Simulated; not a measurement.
# C₂HClF₂Si: a spread of methods and bases

Aim: run C₂HClF₂Si under a spread of inputs, and see what each costs and gives.

Computed with an electronic-structure code, Gaussian basis. Level: the settings change from run to run.

## 1. The relaxed structure

The geometry comes from an earlier relaxation with PBE0-D4 in a triple-zeta def2 set; it is a stationary point, not always the lowest conformer.

SMILES `C#C[Si](F)(F)Cl`, 7 atoms, charge 0, spin multiplicity 1.

Atoms are counted from 1 here; the program's logs count them from 0.

Bond lengths: C1–C2 1.204 Å, C1–H7 1.067 Å, C2–Si3 1.796 Å, Si3–F4 1.574 Å, Si3–F5 1.574 Å, Si3–Cl6 2.013 Å. Angles: C2–C1–H7 179.9°, C1–C2–Si3 179.2°, C2–Si3–F4 110.0°, C2–Si3–F5 110.0°, C2–Si3–Cl6 111.5°, F4–Si3–F5 107.4°, F4–Si3–Cl6 108.9°, F5–Si3–Cl6 108.9°.

## 2. r2SCAN50/aug-cc-pVTZ

in.yaml reads:

```yaml
crystal:
  periodic: [false, false, false]
  atoms:
    - {symbol: C, position_ang: [0.493997, -1.811541, 0.694795]}
    - {symbol: C, position_ang: [0.205687, -0.737459, 0.233485]}
    - {symbol: Si, position_ang: [-0.226634, 0.873191, -0.432414]}
    - {symbol: F, position_ang: [-1.481308, 0.747352, -1.374354]}
    - {symbol: F, position_ang: [0.960451, 1.432868, -1.301255]}
    - {symbol: Cl, position_ang: [-0.640529, 2.191263, 1.032189]}
    - {symbol: H, position_ang: [0.749538, -2.763774, 1.101753]}
basis:
  gaussian: {orbitals: aug-cc-pVTZ}
hamiltonian: {xc: {name: r2SCAN50}}
output: {forces: true}
```

Started as:

```console
> dft run in.yaml --threads 4 --pin off --events-out ev --progress --plain --max-ram 10444MiB
```

The log of the run:

```text
Functional definition: r2SCAN50
  name "r2SCAN50"
  cite "Bursch, Neugebauer, Ehlert & Grimme, J. Chem. Phys. 156, 134105 (2022) doi:10.1063/5.0086040"
  cite "Furness, Kaplan, Ning, Perdew & Sun, J. Phys. Chem. Lett. 11, 8208 (2020) doi:10.1021/acs.jpclett.0c02405"
  cite "Furness, Kaplan, Ning, Perdew & Sun, J. Phys. Chem. Lett. 11, 9248 (2020) doi:10.1021/acs.jpclett.0c03077"
  parent r2scan
  parameter a = 0.5
  parameter k0 = 0.174
  parameter k1 = 0.065
  parameter a1 = 4.9479
  exchange = (1 - a)*r2scan_x(k0 = k0, k1 = k1, a1 = a1) + a*exact_x
  correlation = r2scan_c
1733 factors; their error is unknown
mean field evaluation 1: about -27919.6672 eV, gradient 5.1e1 eV
mean field evaluation 2: about -27921.0572 eV, gradient 4.6e1 eV
mean field evaluation 4: about -27924.2514 eV, gradient 1.6e0 eV
mean field evaluation 8: about -27924.2565 eV, gradient 2.9e-2 eV
mean field evaluation 16: about -27924.4181 eV, gradient 2.7e-5 eV
mean field -27924.41807097 eV, -1026.2034362577 hartree, gradient 2.7e-5 eV, S^2 0.000000; 0 other end points of the search recorded, 0 dependent functions left out
the calculation of the forces begins
reference -27924.41808605 eV, -1026.2034368121 hartree; 31, 31 occupied and 276, 276 virtual orbitals, 1733 factors
Total energy: -27924.41808605 eV, -1026.2034368121 hartree
Atom 0 at     0.493997    -1.811541     0.694795 Å, force    -0.238631     0.887029    -0.381744 eV/Å
Atom 1 at     0.205687    -0.737459     0.233485 Å, force     0.293870    -1.091196     0.458678 eV/Å
Atom 2 at    -0.226634     0.873191    -0.432414 Å, force    -0.016909     0.099536    -0.373590 eV/Å
Atom 3 at    -1.481308     0.747352    -1.374354 Å, force     0.428787     0.061798     0.304522 eV/Å
Atom 4 at     0.960451     1.432868    -1.301255 Å, force    -0.414526    -0.174885     0.279235 eV/Å
Atom 5 at    -0.640529     2.191263     1.032189 Å, force     0.034244    -0.106084    -0.149317 eV/Å
Atom 6 at     0.749538    -2.763774     1.101753 Å, force    -0.086835     0.323804    -0.137783 eV/Å
Dipole moment:     0.108184    -0.414727     0.280067 e Å
```

Wall time 9.5 s (4 threads of Arm Neoverse V2, shared host); peak memory 1.3 GiB.

Largest force 1.220 eV/Å, dipole 2.46 D.

## 3. wB97X-V/6-31G*

This run has charge +1, multiplicity 2, restricted open-shell orbitals, the search for lower states set to light.

Edit in.yaml of step 2 so:

```diff
@@ -11,4 +11,6 @@
 basis:
-  gaussian: {orbitals: aug-cc-pVTZ}
-hamiltonian: {xc: {name: r2SCAN50}}
-output: {forces: true}
+  gaussian: {orbitals: "6-31G*"}
+total_charge: 1
+magnetization: {spin_polarized: false, initial_magnetization: 1}
+hamiltonian: {xc: {name: wB97X-V}}
+scf: {lower_state_search: light}
```

Same command.

The log of the run:

```text
Functional definition: wB97X-V
  name "wB97X-V"
  cite "Mardirossian & Head-Gordon, Phys. Chem. Chem. Phys. 16, 9904 (2014) doi:10.1039/C3CP54374A"
  cite "Becke, J. Chem. Phys. 107, 8554 (1997) doi:10.1063/1.475007"
  cite "Vydrov & Van Voorhis, J. Chem. Phys. 133, 244103 (2010) doi:10.1063/1.3521275"
  parameter omega = 0.3/bohr
  parameter cx = 0.167
  parameter cx1 = 0.603
  parameter cx2 = 1.194
  parameter css0 = 0.556
  parameter css1 = -0.257
  parameter cos0 = 1.219
  parameter cos1 = -1.850
  parameter b = 6.0
  parameter c = 0.01
  exchange = spin_sum(e_x_unif_sr(omega)*poly(b97_u_x, 1 - cx, cx1, cx2)) + cx*exact_x_sr(omega) + exact_x_lr(omega)
  correlation = spin_sum(e_c_pw_same_spin*poly(b97_u_same, css0, css1))
      + integral(e_c_pw_opposite_spin*poly(b97_u_opposite, cos0, cos1)) + vv10(b, c)
899 factors; integrals over basis functions are off by at most 9.9e-4 eV
212 factors; integrals over basis functions are off by at most 1.2e-5 eV
mean field evaluation 1: about -27902.4427 eV, gradient 6.3e1 eV
mean field evaluation 2: about -27902.5648 eV, gradient 6.3e1 eV
mean field evaluation 4: about -27907.9600 eV, gradient 2.1e1 eV
mean field evaluation 8: about -27909.1439 eV, gradient 1.7e0 eV
mean field evaluation 16: about -27909.1665 eV, gradient 1.0e-2 eV
mean field evaluation 32: about -27909.1665 eV, gradient 9.3e-5 eV
mean field evaluation 64: about -27909.1356 eV, gradient 2.4e-1 eV
mean field -27909.16646927 eV, -1025.6429502332 hartree, gradient 6.3e-6 eV, S^2 0.750000; 6 other end points of the search recorded, 0 dependent functions left out
reference -27909.16646763 eV, -1025.6429501731 hartree; 31, 30 occupied and 69, 70 virtual orbitals, 899 factors
Total energy: -27909.16646763 eV, -1025.6429501731 hartree
```

Wall time 19 s (4 threads of Arm Neoverse V2, shared host); peak memory 0.5 GiB.

## 4. r2SCAN0/x2c-TZVPPall

Set apart from the defaults: multiplicity 3, restricted open-shell orbitals, atoms shaken by 0.08 Å, D3(BJ) with three-body dispersion, high accuracy.

in.yaml reads:

```yaml
crystal:
  periodic: [false, false, false]
  atoms:
    - {symbol: C, position_ang: [0.457185, -1.930818, 0.716787]}
    - {symbol: C, position_ang: [0.254907, -0.683625, 0.216150]}
    - {symbol: Si, position_ang: [-0.196746, 0.873297, -0.364616]}
    - {symbol: F, position_ang: [-1.496843, 0.626305, -1.405108]}
    - {symbol: F, position_ang: [0.978884, 1.371305, -1.274875]}
    - {symbol: Cl, position_ang: [-0.732480, 2.213402, 0.987553]}
    - {symbol: H, position_ang: [0.745528, -2.644175, 1.153061]}
basis:
  gaussian: {orbitals: x2c-TZVPPall}
magnetization: {spin_polarized: false, initial_magnetization: 2}
hamiltonian: {xc: {name: r2SCAN0}, dispersion: d3bjatm}
accuracy: high
output: {forces: true}
```

Launched as before.

The log of the run:

```text
Functional definition: r2SCAN0
  name "r2SCAN0"
  cite "Bursch, Neugebauer, Ehlert & Grimme, J. Chem. Phys. 156, 134105 (2022) doi:10.1063/5.0086040"
  cite "Furness, Kaplan, Ning, Perdew & Sun, J. Phys. Chem. Lett. 11, 8208 (2020) doi:10.1021/acs.jpclett.0c02405"
  cite "Furness, Kaplan, Ning, Perdew & Sun, J. Phys. Chem. Lett. 11, 9248 (2020) doi:10.1021/acs.jpclett.0c03077"
  parent r2scan
  parameter a = 0.25
  parameter k0 = 0.174
  parameter k1 = 0.065
  parameter a1 = 4.9479
  exchange = (1 - a)*r2scan_x(k0 = k0, k1 = k1, a1 = a1) + a*exact_x
  correlation = r2scan_c
3551 factors; integrals over basis functions are off by at most 3.1e-8 eV
mean field evaluation 1: about -27965.4691 eV, gradient 6.5e1 eV
mean field evaluation 2: about -27965.5775 eV, gradient 6.5e1 eV
mean field evaluation 4: about -27978.9464 eV, gradient 2.7e1 eV
mean field evaluation 8: about -27980.6871 eV, gradient 9.2e-1 eV
mean field evaluation 16: about -27980.6938 eV, gradient 1.1e-1 eV
mean field evaluation 32: about -27980.7015 eV, gradient 8.5e-6 eV
mean field evaluation 64: about -27970.9718 eV, gradient 4.7e1 eV
mean field evaluation 96: about -27980.6726 eV, gradient 6.3e-1 eV
mean field -27980.70150825 eV, -1028.2718144274 hartree, gradient 5.5e-8 eV, S^2 2.000000; 4 other end points of the search recorded, 0 dependent functions left out
the calculation of the forces begins
reference -27980.70150994 eV, -1028.2718144896 hartree; 32, 30 occupied and 190, 192 virtual orbitals, 3551 factors
Total energy: -27980.75775288 eV, -1028.2738813796 hartree
Relativity: scalar
Atom 0 at     0.457185    -1.930818     0.716787 Å, force    -4.960826    11.392033    -7.558348 eV/Å
Atom 1 at     0.254907    -0.683625     0.216150 Å, force     0.771923    -3.084433     1.964712 eV/Å
Atom 2 at    -0.196746     0.873297    -0.364616 Å, force    -2.097423    -0.240178    -3.050080 eV/Å
Atom 3 at    -1.496843     0.626305    -1.405108 Å, force     2.141042     0.742444     1.821727 eV/Å
Atom 4 at     0.978884     1.371305    -1.274875 Å, force    -0.147524     0.366631     0.037524 eV/Å
Atom 5 at    -0.732480     2.213402     0.987553 Å, force    -0.138990     0.367983     0.328107 eV/Å
Atom 6 at     0.745528    -2.644175     1.153061 Å, force     4.431799    -9.544480     6.456358 eV/Å
Dipole moment:     0.208136    -0.355195     0.473979 e Å
```

Wall time 90 s (4 threads of Arm Neoverse V2, shared host); peak memory 1.8 GiB.

Largest force 14.544 eV/Å, dipole 3.02 D.

## 5. PBEsol/ANO-RCC-VTZP

This run has atoms shaken by 0.08 Å, relativity set to scalar.

in.yaml reads:

```yaml
crystal:
  periodic: [false, false, false]
  atoms:
    - {symbol: C, position_ang: [0.451441, -1.752119, 0.648768]}
    - {symbol: C, position_ang: [0.146547, -0.706760, 0.218532]}
    - {symbol: Si, position_ang: [-0.180608, 0.701729, -0.503695]}
    - {symbol: F, position_ang: [-1.353767, 0.945604, -1.552264]}
    - {symbol: F, position_ang: [0.940446, 1.402836, -1.369414]}
    - {symbol: Cl, position_ang: [-0.581406, 2.157927, 0.997794]}
    - {symbol: H, position_ang: [0.894352, -2.824588, 0.935924]}
basis:
  gaussian: {orbitals: ANO-RCC-VTZP}
hamiltonian: {xc: {name: PBEsol}, pseudopotentials: {relativity: scalar}}
output: {forces: true}
```

Same command.

The log of the run:

```text
Functional definition: PBEsol
  name "PBEsol"
  cite "Perdew et al., Phys. Rev. Lett. 100, 136406 (2008) doi:10.1103/PhysRevLett.100.136406"
  cite "Perdew, Burke & Ernzerhof, Phys. Rev. Lett. 77, 3865 (1996) doi:10.1103/PhysRevLett.77.3865"
  parent pbesol
  exchange = pbesol_x
  correlation = pbesol_c
1565 factors; their error is unknown
mean field evaluation 1: about -27907.3308 eV, gradient 7.0e1 eV
mean field evaluation 2: about -27890.6863 eV, gradient 1.1e2 eV
mean field evaluation 4: about -27916.1280 eV, gradient 1.7e1 eV
mean field evaluation 8: about -27916.7886 eV, gradient 8.4e-2 eV
mean field evaluation 16: about -27916.7478 eV, gradient 8.8e-5 eV
mean field -27916.74784675 eV, -1025.9215607168 hartree, gradient 2.7e-5 eV, S^2 0.000000; 0 other end points of the search recorded, 0 dependent functions left out
the calculation of the forces begins
reference -27916.74790970 eV, -1025.9215630302 hartree; 31, 31 occupied and 171, 171 virtual orbitals, 1565 factors
Total energy: -27916.74790970 eV, -1025.9215630302 hartree
Relativity: scalar
Atom 0 at     0.451441    -1.752119     0.648768 Å, force     2.795091    -7.416872     2.339010 eV/Å
Atom 1 at     0.146547    -0.706760     0.218532 Å, force    -0.244373    -1.078854     0.378888 eV/Å
Atom 2 at    -0.180608     0.701729    -0.503695 Å, force    -1.930218     7.919181    -1.570017 eV/Å
Atom 3 at    -1.353767     0.945604    -1.552264 Å, force    -0.730271    -0.990344     0.114614 eV/Å
Atom 4 at     0.940446     1.402836    -1.369414 Å, force     1.275181    -0.329574    -0.091677 eV/Å
Atom 5 at    -0.581406     2.157927     0.997794 Å, force     0.185610    -0.979576    -0.632738 eV/Å
Atom 6 at     0.894352    -2.824588     0.935924 Å, force    -1.351020     2.876038    -0.538080 eV/Å
Dipole moment:     0.236706    -0.928931     0.240720 e Å
```

Run time: 3.9 s. Hardware: 4 threads of Arm Neoverse V2, shared host; peak memory 0.38 GiB.

Largest force 8.301 eV/Å, dipole 4.75 D.

## 6. wB97M-V/6-31G*

Options: the search for lower states set to full.

in.yaml reads:

```yaml
crystal:
  periodic: [false, false, false]
  atoms:
    - {symbol: C, position_ang: [0.493997, -1.811541, 0.694795]}
    - {symbol: C, position_ang: [0.205687, -0.737459, 0.233485]}
    - {symbol: Si, position_ang: [-0.226634, 0.873191, -0.432414]}
    - {symbol: F, position_ang: [-1.481308, 0.747352, -1.374354]}
    - {symbol: F, position_ang: [0.960451, 1.432868, -1.301255]}
    - {symbol: Cl, position_ang: [-0.640529, 2.191263, 1.032189]}
    - {symbol: H, position_ang: [0.749538, -2.763774, 1.101753]}
basis:
  gaussian: {orbitals: "6-31G*"}
hamiltonian: {xc: {name: wB97M-V}}
scf: {lower_state_search: full}
output: {forces: true}
```

The command is unchanged.

The log of the run:

```text
Functional definition: wB97M-V
  name "wB97M-V"
  cite "Mardirossian & Head-Gordon, J. Chem. Phys. 144, 214110 (2016) doi:10.1063/1.4952647"
  cite "Becke, J. Chem. Phys. 107, 8554 (1997) doi:10.1063/1.475007"
  cite "Vydrov & Van Voorhis, J. Chem. Phys. 133, 244103 (2010) doi:10.1063/1.3521275"
  # Of w^i u^j: cxij and so on, Table III.
  parameter omega = 0.3/bohr
  parameter cx = 0.15
  parameter cx01 = 1.007
  parameter cx10 = 0.259
  parameter css00 = 0.443
  parameter css04 = -1.437
  parameter css10 = -4.535
  parameter css20 = -3.390
  parameter css43 = 4.278
  parameter cos00 = 1.000
  parameter cos10 = 1.358
  parameter cos20 = 2.924
  parameter cos21 = -8.812
  parameter cos60 = -1.390
  parameter cos61 = 9.142
  parameter b = 6.0
  parameter c = 0.01
  gx(w, u) = 1 - cx + cx01*u + cx10*w
  gss(w, u) = css00 + css04*u^4 + css10*w + css20*w^2 + css43*w^4*u^3
  gos(w, u) = cos00 + cos10*w + (cos20 + cos21*u)*w^2 + (cos60 + cos61*u)*w^6
  exchange = spin_sum(e_x_unif_sr(omega)*gx(b97_w, b97_u_x)) + cx*exact_x_sr(omega) + exact_x_lr(omega)
  correlation = spin_sum(e_c_pw_mod_same_spin*gss(b97_w, b97_u_same))
      + integral(e_c_pw_mod_opposite_spin*gos(b97_w_opposite, b97_u_opposite)) + vv10(b, c)
899 factors; integrals over basis functions are off by at most 9.9e-4 eV
212 factors; integrals over basis functions are off by at most 1.2e-5 eV
mean field evaluation 1: about -27919.7393 eV, gradient 4.4e1 eV
mean field evaluation 2: about -27919.8539 eV, gradient 4.4e1 eV
mean field evaluation 4: about -27923.4481 eV, gradient 4.0e0 eV
mean field evaluation 8: about -27923.4859 eV, gradient 4.0e-1 eV
mean field evaluation 16: about -27923.4863 eV, gradient 1.2e-4 eV
mean field -27923.48630626 eV, -1026.1691945363 hartree, gradient 3.4e-5 eV, S^2 0.000000; 0 other end points of the search recorded, 0 dependent functions left out
the calculation of the forces begins
reference -27923.48634685 eV, -1026.1691960279 hartree; 31, 31 occupied and 69, 69 virtual orbitals, 899 factors
Total energy: -27923.48634685 eV, -1026.1691960279 hartree
Atom 0 at     0.493997    -1.811541     0.694795 Å, force     0.130930    -0.488883     0.207626 eV/Å
Atom 1 at     0.205687    -0.737459     0.233485 Å, force    -0.135381     0.501319    -0.171951 eV/Å
Atom 2 at    -0.226634     0.873191    -0.432414 Å, force     0.078594    -0.320650     0.377441 eV/Å
Atom 3 at    -1.481308     0.747352    -1.374354 Å, force    -0.550415    -0.049740    -0.357616 eV/Å
Atom 4 at     0.960451     1.432868    -1.301255 Å, force     0.514799     0.249394    -0.325763 eV/Å
Atom 5 at    -0.640529     2.191263     1.032189 Å, force    -0.062304     0.196780     0.235419 eV/Å
Atom 6 at     0.749538    -2.763774     1.101753 Å, force     0.023778    -0.088220     0.034844 eV/Å
Dipole moment:     0.122481    -0.457631     0.204644 e Å
```

Run time: 4.8 s. Hardware: 4 threads of Arm Neoverse V2, shared host; peak memory 0.28 GiB.

Largest force 0.658 eV/Å, dipole 2.48 D.

## 7. B3LYP/aug-cc-pVDZ

Set apart from the defaults: the search for lower states set to light.

Edit in.yaml of step 6 so:

```diff
@@ -11,5 +11,5 @@
 basis:
-  gaussian: {orbitals: "6-31G*"}
-hamiltonian: {xc: {name: wB97M-V}}
-scf: {lower_state_search: full}
+  gaussian: {orbitals: aug-cc-pVDZ}
+hamiltonian: {xc: {name: B3LYP}}
+scf: {lower_state_search: light}
 output: {forces: true}
```

The command is unchanged.

The log of the run:

```text
Functional definition: B3LYP
  name "B3LYP"
  cite "Stephens, Devlin, Chabalowski & Frisch, J. Phys. Chem. 98, 11623 (1994) doi:10.1021/j100096a001"
  cite "Becke, Phys. Rev. A 38, 3098 (1988) doi:10.1103/PhysRevA.38.3098"
  cite "Lee, Yang & Parr, Phys. Rev. B 37, 785 (1988) doi:10.1103/PhysRevB.37.785"
  cite "Vosko, Wilk & Nusair, Can. J. Phys. 58, 1200 (1980) doi:10.1139/p80-159"
  parameter a0 = 0.2
  parameter ax = 0.72
  parameter ac = 0.81
  exchange = (1 - a0 - ax)*slater_x + ax*b88_x + a0*exact_x
  correlation = (1 - ac)*vwn_rpa_c + ac*lyp_c
1529 factors; integrals over basis functions are off by at most 8.0e-4 eV
mean field evaluation 1: about -27921.2947 eV, gradient 6.0e1 eV
mean field evaluation 2: about -27916.2788 eV, gradient 8.1e1 eV
mean field evaluation 4: about -27928.8709 eV, gradient 3.3e0 eV
mean field evaluation 8: about -27928.9379 eV, gradient 5.2e-1 eV
mean field evaluation 16: about -27928.9385 eV, gradient 2.9e-5 eV
mean field -27928.93846821 eV, -1026.3695577924 hartree, gradient 2.9e-5 eV, S^2 0.000000; 0 other end points of the search recorded, 0 dependent functions left out
the calculation of the forces begins
reference -27928.93879263 eV, -1026.3695697146 hartree; 31, 31 occupied and 124, 124 virtual orbitals, 1529 factors
Total energy: -27928.93879263 eV, -1026.3695697146 hartree
Atom 0 at     0.493997    -1.811541     0.694795 Å, force     0.253985    -0.949199     0.419057 eV/Å
Atom 1 at     0.205687    -0.737459     0.233485 Å, force    -0.199038     0.749490    -0.379506 eV/Å
Atom 2 at    -0.226634     0.873191    -0.432414 Å, force     0.175307    -0.778637     1.440634 eV/Å
Atom 3 at    -1.481308     0.747352    -1.374354 Å, force    -1.463514    -0.127847    -1.141003 eV/Å
Atom 4 at     0.960451     1.432868    -1.301255 Å, force     1.377139     0.669755    -1.056024 eV/Å
Atom 5 at    -0.640529     2.191263     1.032189 Å, force    -0.196053     0.630220     0.638091 eV/Å
Atom 6 at     0.749538    -2.763774     1.101753 Å, force     0.052174    -0.193781     0.078751 eV/Å
Dipole moment:     0.103879    -0.397802     0.264905 e Å
```

Run time: 2.9 s. Hardware: 4 threads of Arm Neoverse V2, shared host; peak memory 0.43 GiB.

Largest force 1.860 eV/Å, dipole 2.35 D.

## 8. B97M-V/aug-cc-pVTZ

This run has coordinates scaled by 1.25.

in.yaml reads:

```yaml
crystal:
  periodic: [false, false, false]
  atoms:
    - {symbol: C, position_ang: [0.617496, -2.264426, 0.868494]}
    - {symbol: C, position_ang: [0.257108, -0.921824, 0.291857]}
    - {symbol: Si, position_ang: [-0.283293, 1.091489, -0.540517]}
    - {symbol: F, position_ang: [-1.851635, 0.934190, -1.717942]}
    - {symbol: F, position_ang: [1.200564, 1.791085, -1.626568]}
    - {symbol: Cl, position_ang: [-0.800662, 2.739079, 1.290236]}
    - {symbol: H, position_ang: [0.936922, -3.454718, 1.377191]}
basis:
  gaussian: {orbitals: aug-cc-pVTZ}
hamiltonian: {xc: {name: B97M-V}}
```

Launched as before.

The log of the run:

```text
Functional definition: B97M-V
  name "B97M-V"
  cite "Mardirossian & Head-Gordon, J. Chem. Phys. 142, 074111 (2015) doi:10.1063/1.4907719"
  cite "Becke, J. Chem. Phys. 107, 8554 (1997) doi:10.1063/1.475007"
  cite "Vydrov & Van Voorhis, J. Chem. Phys. 133, 244103 (2010) doi:10.1063/1.3521275"
  # Of w^i u^j: cxij and so on, Table III.
  parameter cx00 = 1.000
  parameter cx01 = 1.308
  parameter cx02 = 1.901
  parameter cx10 = 0.416
  parameter cx11 = 3.070
  parameter css00 = 1.000
  parameter css02 = -1.855
  parameter css10 = -5.668
  parameter css32 = -20.497
  parameter css42 = -20.364
  parameter cos00 = 1.000
  parameter cos01 = 1.573
  parameter cos03 = -6.298
  parameter cos10 = 2.535
  parameter cos32 = -6.427
  parameter b = 6.0
  parameter c = 0.01
  gx(w, u) = cx00 + cx01*u + cx02*u^2 + (cx10 + cx11*u)*w
  gss(w, u) = css00 + css02*u^2 + css10*w + (css32*w^3 + css42*w^4)*u^2
  gos(w, u) = cos00 + cos01*u + cos03*u^3 + cos10*w + cos32*w^3*u^2
  exchange = spin_sum(e_x_unif_s*gx(b97_w, b97_u_x))
  correlation = spin_sum(e_c_pw_mod_same_spin*gss(b97_w, b97_u_same))
      + integral(e_c_pw_mod_opposite_spin*gos(b97_w_opposite, b97_u_opposite)) + vv10(b, c)
1548 factors; their error is unknown
mean field evaluation 1: about -27905.7568 eV, gradient 6.4e1 eV
mean field evaluation 2: about -27811.1778 eV, gradient 1.9e2 eV
mean field evaluation 4: about -27908.7814 eV, gradient 4.6e1 eV
mean field evaluation 8: about -27914.8648 eV, gradient 6.8e-1 eV
mean field evaluation 16: about -27914.8227 eV, gradient 2.9e-4 eV
mean field evaluation 32: about -27910.3743 eV, gradient 9.7e0 eV
mean field -27914.82269257 eV, -1025.8508126054 hartree, gradient 7.8e-5 eV, S^2 0.000000; 2 other end points of the search recorded, 0 dependent functions left out
reference -27914.82280170 eV, -1025.8508166159 hartree; 31, 31 occupied and 276, 276 virtual orbitals, 1548 factors
Total energy: -27914.82280170 eV, -1025.8508166159 hartree
```

Run time: 14 s. Hardware: 4 threads of Arm Neoverse V2, shared host; peak memory 0.61 GiB.

[end of part 1 of 2]
